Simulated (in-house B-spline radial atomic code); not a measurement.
# U⁴¹⁺: excited configurations

How much energy does it take to promote electrons of U⁴¹⁺ to other shells? Each configuration is solved by itself and compared with the reference.

The numbers are computed with in-house B-spline radial atomic code version 1 (Dirac-Hartree-Fock, average of configuration, Fermi nucleus, basis-set limit), except any that are marked as measured or tabulated.

**1. The system**

| Item | Value |
| --- | --- |
| element | uranium (Z = 92) |
| charge | +41 |
| electrons | 51 |
| configuration | [Kr] 4d10 4f5 |
| Hamiltonian | Dirac-Coulomb |
| nucleus | Fermi, rms radius 5.857 fm |

Outer shells as boxes (Hund's rule):

[Kr] 4d10 4f5
```
[Kr] core
4d [↑↓][↑↓][↑↓][↑↓][↑↓]
4f [↑ ][↑ ][↑ ][↑ ][↑ ][  ][  ]
```

The boxes draw the filling by Hund's rule, which heavy ions in jj coupling don't follow; these runs average over all states of the configuration.

The run's settings:

```ini
Z = 92
electrons = 51.0
configuration = [Kr] 4d10 4f5
hamiltonian = dirac
method = hf
spin_polarised = False
nucleus = fermi
rms_radius = 5.8571
mass_number = 238
atomic_mass = 238.050786936
speed_of_light = 137.035999084
```

From the earlier run of the reference: total energy -27059.947563 hartree. Levels, eight at most:

| orbital | occupation | energy (eV) | <r> (bohr) |
| --- | --- | --- | --- |
| 3d5/2 | 6 | -5244.27 | 0.1394 |
| 4s1/2 | 2 | -2979.89 | 0.3076 |
| 4p1/2 | 2 | -2813.46 | 0.3043 |
| 4p3/2 | 4 | -2548.08 | 0.3333 |
| 4d3/2 | 4 | -2282.69 | 0.3243 |
| 4d5/2 | 6 | -2230.98 | 0.3327 |
| 4f5/2 | 2.14286 | -1918.06 | 0.3066 |
| 4f7/2 | 2.85714 | -1903.57 | 0.3103 |

**2. [Kr] 4d10 4f4 5p1**

Changes to the settings of step 1:

```diff
@@ -2,3 +2,3 @@
 electrons = 51.0
-configuration = [Kr] 4d10 4f5
+configuration = [Kr] 4d10 4f4 5p1
 hamiltonian = dirac
```

Results of the run (chosen fields of its result record, rounded):

```text
status: converged
iterations: 8
energy [hartree]: {"total": -27042.3335554, "kinetic": 33253.4386551, "nuclear": -66571.3508349, "coulomb": 6668.05387257, "exact_exchange": -392.475248089}
breit [hartree]: {"gaunt": 41.4613, "retardation": -4.344266, "frequency_dependence": -1.006328}
qed [hartree]: {"self_energy": 33.83665, "uehling": -8.428476, "wichmann_kroll": 0.4490254}
total_with_corrections [hartree]: -26980.3292784
orbitals [hartree, bohr; first row names the columns]:
  - ["name", "occ", "eps", "<r>"]
  - ["1s1/2", 2.0, -4341.5823, 0.013658]
  - ["2s1/2", 2.0, -868.55533, 0.056528]
  - ["2p1/2", 2.0, -838.80537, 0.045832]
  - ["2p3/2", 4.0, -698.00713, 0.056016]
  - ["3s1/2", 2.0, -268.12132, 0.14639]
  - ["3p1/2", 2.0, -254.72274, 0.13759]
  - ["3p3/2", 4.0, -221.57728, 0.15537]
  - ["3d3/2", 4.0, -200.59117, 0.13406]
  - ["3d5/2", 6.0, -193.91687, 0.1393]
  - ["4s1/2", 2.0, -110.37941, 0.30669]
  - ["4p1/2", 2.0, -104.26671, 0.30333]
  - ["4p3/2", 4.0, -94.432958, 0.33208]
  - ["4d3/2", 4.0, -84.667174, 0.32289]
  - ["4d5/2", 6.0, -82.746365, 0.33121]
  - ["4f5/2", 1.7143, -71.392056, 0.30457]
  - ["4f7/2", 2.2857, -70.850714, 0.30819]
  - ["5p1/2", 0.33333, -54.878251, 0.56099]
  - ["5p3/2", 0.66667, -51.273783, 0.60205]
sum_r [bohr^k]: {"-1": 723.7504, "1": 10.65971, "2": 3.421575}
energy_minus_base [hartree]: 17.6140073
energy_minus_base_with_corrections [hartree]: 17.6652623
```

It took 0.79 s on 1 thread, shared host.

energy_minus_base is the energy less that of the reference run.

**3. [Kr] 4d9 4f5 8s1**

Changes to the settings of step 2:

```diff
@@ -2,3 +2,3 @@
 electrons = 51.0
-configuration = [Kr] 4d10 4f4 5p1
+configuration = [Kr] 4d9 4f5 8s1
 hamiltonian = dirac
```

Result record:

```text
status: converged
iterations: 8
energy [hartree]: {"total": -26995.5748689, "kinetic": 33201.5228702, "nuclear": -66417.0694925, "coulomb": 6609.38658578, "exact_exchange": -389.41483245}
breit [hartree]: {"gaunt": 41.34013, "retardation": -4.326091, "frequency_dependence": -1.003189}
qed [hartree]: {"self_energy": 33.83872, "uehling": -8.430836, "wichmann_kroll": 0.4491306}
total_with_corrections [hartree]: -26933.6706762
orbitals [hartree, bohr; first row names the columns]:
  - ["name", "occ", "eps", "<r>"]
  - ["1s1/2", 2.0, -4343.2646, 0.013658]
  - ["2s1/2", 2.0, -870.01571, 0.056517]
  - ["2p1/2", 2.0, -840.31258, 0.045823]
  - ["2p3/2", 4.0, -699.4563, 0.056002]
  - ["3s1/2", 2.0, -269.19592, 0.14633]
  - ["3p1/2", 2.0, -255.81741, 0.13754]
  - ["3p3/2", 4.0, -222.63772, 0.1553]
  - ["3d3/2", 4.0, -201.70839, 0.13415]
  - ["3d5/2", 6.0, -195.0194, 0.13941]
  - ["4s1/2", 2.0, -111.29148, 0.30658]
  - ["4p1/2", 2.0, -105.14876, 0.30323]
  - ["4p3/2", 4.0, -95.311508, 0.33192]
  - ["4d3/2", 3.6, -85.674753, 0.32237]
  - ["4d5/2", 5.4, -83.753126, 0.33065]
  - ["4f5/2", 2.1429, -72.299847, 0.30428]
  - ["4f7/2", 2.8571, -71.758906, 0.30789]
  - ["8s1/2", 1.0, -18.288398, 1.727]
sum_r [bohr^k]: {"-1": 722.0734, "1": 11.77007, "2": 6.332604}
energy_minus_base [hartree]: 64.3726937
energy_minus_base_with_corrections [hartree]: 64.3238644
```

Wall time 0.88 s (1 thread, shared host).

**4. Run with [Kr] 4d10 4f4 6p1**

Changes to the settings of step 3:

```diff
@@ -2,3 +2,3 @@
 electrons = 51.0
-configuration = [Kr] 4d9 4f5 8s1
+configuration = [Kr] 4d10 4f4 6p1
 hamiltonian = dirac
```

Result record:

```text
status: converged
iterations: 8
energy [hartree]: {"total": -27023.499658, "kinetic": 33232.0704142, "nuclear": -66501.5785298, "coulomb": 6638.04061736, "exact_exchange": -392.03215974}
breit [hartree]: {"gaunt": 41.42755, "retardation": -4.339007, "frequency_dependence": -1.005079}
qed [hartree]: {"self_energy": 33.83357, "uehling": -8.428281, "wichmann_kroll": 0.4490087}
total_with_corrections [hartree]: -26961.5255346
orbitals [hartree, bohr; first row names the columns]:
  - ["name", "occ", "eps", "<r>"]
  - ["1s1/2", 2.0, -4342.3225, 0.013658]
  - ["2s1/2", 2.0, -869.23379, 0.056526]
  - ["2p1/2", 2.0, -839.49294, 0.045831]
  - ["2p3/2", 4.0, -698.68387, 0.056014]
  - ["3s1/2", 2.0, -268.73601, 0.14637]
  - ["3p1/2", 2.0, -255.3394, 0.13758]
  - ["3p3/2", 4.0, -222.1852, 0.15535]
  - ["3d3/2", 4.0, -201.21446, 0.13403]
  - ["3d5/2", 6.0, -194.53736, 0.13927]
  - ["4s1/2", 2.0, -110.90765, 0.30655]
  - ["4p1/2", 2.0, -104.79245, 0.30317]
  - ["4p3/2", 4.0, -94.94516, 0.33181]
  - ["4d3/2", 4.0, -85.193168, 0.32254]
  - ["4d5/2", 6.0, -83.26874, 0.33085]
  - ["4f5/2", 1.7143, -71.930881, 0.30414]
  - ["4f7/2", 2.2857, -71.388242, 0.30776]
  - ["6p1/2", 0.33333, -34.844675, 0.88922]
  - ["6p3/2", 0.66667, -33.029316, 0.93902]
sum_r [bohr^k]: {"-1": 722.992, "1": 10.98634, "2": 3.978837}
energy_minus_base [hartree]: 36.4479046
energy_minus_base_with_corrections [hartree]: 36.469006
```

Run time: 0.83 s. Hardware: 1 thread, shared host.

**5. Configuration [Kr] 4d9 4f5 6p1**

Changes to the settings of step 4:

```diff
@@ -2,3 +2,3 @@
 electrons = 51.0
-configuration = [Kr] 4d10 4f4 6p1
+configuration = [Kr] 4d9 4f5 6p1
 hamiltonian = dirac
```

Result record:

```text
status: converged
iterations: 8
energy [hartree]: {"total": -27010.9088962, "kinetic": 33217.2050497, "nuclear": -66476.1484859, "coulomb": 6637.64715752, "exact_exchange": -389.612617484}
breit [hartree]: {"gaunt": 41.3643, "retardation": -4.330326, "frequency_dependence": -1.004712}
qed [hartree]: {"self_energy": 33.83251, "uehling": -8.42865, "wichmann_kroll": 0.4490279}
total_with_corrections [hartree]: -26948.9904119
orbitals [hartree, bohr; first row names the columns]:
  - ["name", "occ", "eps", "<r>"]
  - ["1s1/2", 2.0, -4342.6047, 0.013658]
  - ["2s1/2", 2.0, -869.39493, 0.056518]
  - ["2p1/2", 2.0, -839.68924, 0.045824]
  - ["2p3/2", 4.0, -698.8406, 0.056003]
  - ["3s1/2", 2.0, -268.61885, 0.14634]
  - ["3p1/2", 2.0, -255.2429, 0.13755]
  - ["3p3/2", 4.0, -222.06919, 0.15532]
  - ["3d3/2", 4.0, -201.12951, 0.13416]
  - ["3d5/2", 6.0, -194.44249, 0.13942]
  - ["4s1/2", 2.0, -110.76584, 0.30668]
  - ["4p1/2", 2.0, -104.628, 0.30331]
  - ["4p3/2", 4.0, -94.798827, 0.33203]
  - ["4d3/2", 3.6, -85.154821, 0.32254]
  - ["4d5/2", 5.4, -83.235532, 0.33083]
  - ["4f5/2", 2.1429, -71.773549, 0.30451]
  - ["4f7/2", 2.8571, -71.233546, 0.30812]
  - ["6p1/2", 0.33333, -34.833611, 0.88947]
  - ["6p3/2", 0.66667, -33.019035, 0.93928]
sum_r [bohr^k]: {"-1": 722.7156, "1": 10.96953, "2": 3.966599}
energy_minus_base [hartree]: 49.0386665
energy_minus_base_with_corrections [hartree]: 49.0041288
```

Wall time 0.91 s (1 thread, shared host).

Radial density 4πr²n(r) and radial functions P(r) = rR(r):

| r (bohr) | 4πr²n | 4d5/2 | 4f7/2 | 6p3/2 |
| --- | --- | --- | --- | --- |
| 0.00137 | 34.15 | 0.0001 | 0.0000 | 0.0052 |
| 0.00207 | 55.51 | 0.0003 | 0.0000 | 0.0109 |
| 0.00311 | 83.93 | 0.0009 | 0.0000 | 0.0224 |
| 0.00469 | 115.6 | 0.0029 | 0.0000 | 0.0451 |
| 0.00706 | 138.7 | 0.0090 | 0.0001 | 0.0869 |
| 0.0106 | 140.2 | 0.0266 | 0.0005 | 0.1570 |
| 0.0160 | 126.3 | 0.0756 | 0.0022 | 0.2591 |
| 0.0241 | 135.5 | 0.1972 | 0.0094 | 0.3614 |
| 0.0363 | 172.8 | 0.4554 | 0.0369 | 0.3653 |
| 0.0547 | 163.5 | 0.8730 | 0.1292 | 0.1213 |
| 0.0824 | 145.1 | 1.2279 | 0.3853 | -0.3428 |
| 0.124 | 166.8 | 0.8928 | 0.9197 | -0.4779 |
| 0.187 | 96.42 | -0.5457 | 1.6321 | 0.2513 |
| 0.282 | 94.19 | -1.9024 | 1.9173 | 0.6296 |
| 0.424 | 45.96 | -1.5230 | 1.2783 | -0.6135 |
| 0.639 | 2.853 | -0.4047 | 0.3725 | -0.3378 |
| 0.962 | 1.826 | -0.0250 | 0.0309 | 1.3348 |
| 1.45 | 0.2091 | -0.0002 | 0.0004 | 0.4921 |
| 2.18 | 0.0002017 | 0.0000 | 0.0000 | 0.0160 |
| 3.29 | 1.368e-09 | 0.0000 | 0.0000 | 0.0000 |

On the record's full grid the radial density has clear maxima near r = 0.0087, 0.045, 0.12, 0.28, 0.96 bohr.

X-ray form factor of the spherical density:

| sinθ/λ (1/Å) | f (electrons) |
| --- | --- |
| 0 | 51.000 |
| 0.1 | 50.710 |
| 0.2 | 49.872 |
| 0.3 | 48.566 |
| 0.4 | 46.900 |
| 0.6 | 42.890 |
| 0.8 | 38.422 |
| 1 | 33.823 |
| 1.4 | 25.497 |
| 1.8 | 19.769 |
| 2.5 | 14.661 |
| 4 | 8.812 |
| 6 | 5.133 |

**6. Run with [Kr] 4d10 4f4 8p1**

Changes to the settings of step 5:

```diff
@@ -2,3 +2,3 @@
 electrons = 51.0
-configuration = [Kr] 4d9 4f5 6p1
+configuration = [Kr] 4d10 4f4 8p1
 hamiltonian = dirac
```

Result record:

```text
status: converged
iterations: 8
energy [hartree]: {"total": -27007.1924337, "kinetic": 33214.087676, "nuclear": -66438.0939525, "coulomb": 6608.63827098, "exact_exchange": -391.824428148}
breit [hartree]: {"gaunt": 41.40579, "retardation": -4.335476, "frequency_dependence": -1.004248}
qed [hartree]: {"self_energy": 33.83155, "uehling": -8.42816, "wichmann_kroll": 0.4489982}
total_with_corrections [hartree]: -26945.2376216
orbitals [hartree, bohr; first row names the columns]:
  - ["name", "occ", "eps", "<r>"]
  - ["1s1/2", 2.0, -4343.0008, 0.013658]
  - ["2s1/2", 2.0, -869.8721, 0.056525]
  - ["2p1/2", 2.0, -840.13739, 0.04583]
  - ["2p3/2", 4.0, -699.32107, 0.056013]
  - ["3s1/2", 2.0, -269.33293, 0.14636]
  - ["3p1/2", 2.0, -255.93799, 0.13757]
  - ["3p3/2", 4.0, -222.7779, 0.15534]
  - ["3d3/2", 4.0, -201.81674, 0.13402]
  - ["3d5/2", 6.0, -195.13775, 0.13926]
  - ["4s1/2", 2.0, -111.45338, 0.30647]
  - ["4p1/2", 2.0, -105.33772, 0.30308]
  - ["4p3/2", 4.0, -95.482212, 0.33169]
  - ["4d3/2", 4.0, -85.736854, 0.32236]
  - ["4d5/2", 6.0, -83.810069, 0.33066]
  - ["4f5/2", 1.7143, -72.481152, 0.30392]
  - ["4f7/2", 2.2857, -71.937552, 0.30753]
  - ["8p1/2", 0.33333, -17.768838, 1.7551]
  - ["8p3/2", 0.66667, -17.104209, 1.824]
sum_r [bohr^k]: {"-1": 722.3019, "1": 11.86113, "2": 6.643179}
energy_minus_base [hartree]: 52.7551289
energy_minus_base_with_corrections [hartree]: 52.7569191
```

It took 0.88 s on 1 thread, shared host.

**7. Energies above the reference**

| net move | configuration | energy above the reference (eV) | with Breit, QED, recoil (eV) | largest <r> (bohr) |
| --- | --- | --- | --- | --- |
| 4f → 5p | [Kr] 4d10 4f4 5p1 | 479.30 | 480.70 | 0.602 |
| 4f → 6p | [Kr] 4d10 4f4 6p1 | 991.80 | 992.37 | 0.939 |
| 4d → 6p | [Kr] 4d9 4f5 6p1 | 1334.41 | 1333.47 | 0.939 |
| 4f → 8p | [Kr] 4d10 4f4 8p1 | 1435.54 | 1435.59 | 1.82 |
| 4d → 8s | [Kr] 4d9 4f5 8s1 | 1751.67 | 1750.34 | 1.73 |

Quantum defects of the promoted electron, δ = n − ζ/√(−2ε) with ζ = 42 and ε its orbital energy in hartree:

| promotion | δ |
| --- | --- |
| 4f → 5p | 0.900 |
| 4f → 6p | 0.879 |
| 4d → 6p | 0.878 |
| 4f → 8p | 0.865 |
| 4d → 8s | 1.055 |

**Reading.** At the bottom stands 4f → 5p (479.30 eV), at the top 4d → 8s (1751.67 eV). Of those tabulated, the defect is largest for 8s (1.06) and least for 8p (0.87). These are averages over configurations, without correlation, not spectroscopic levels.
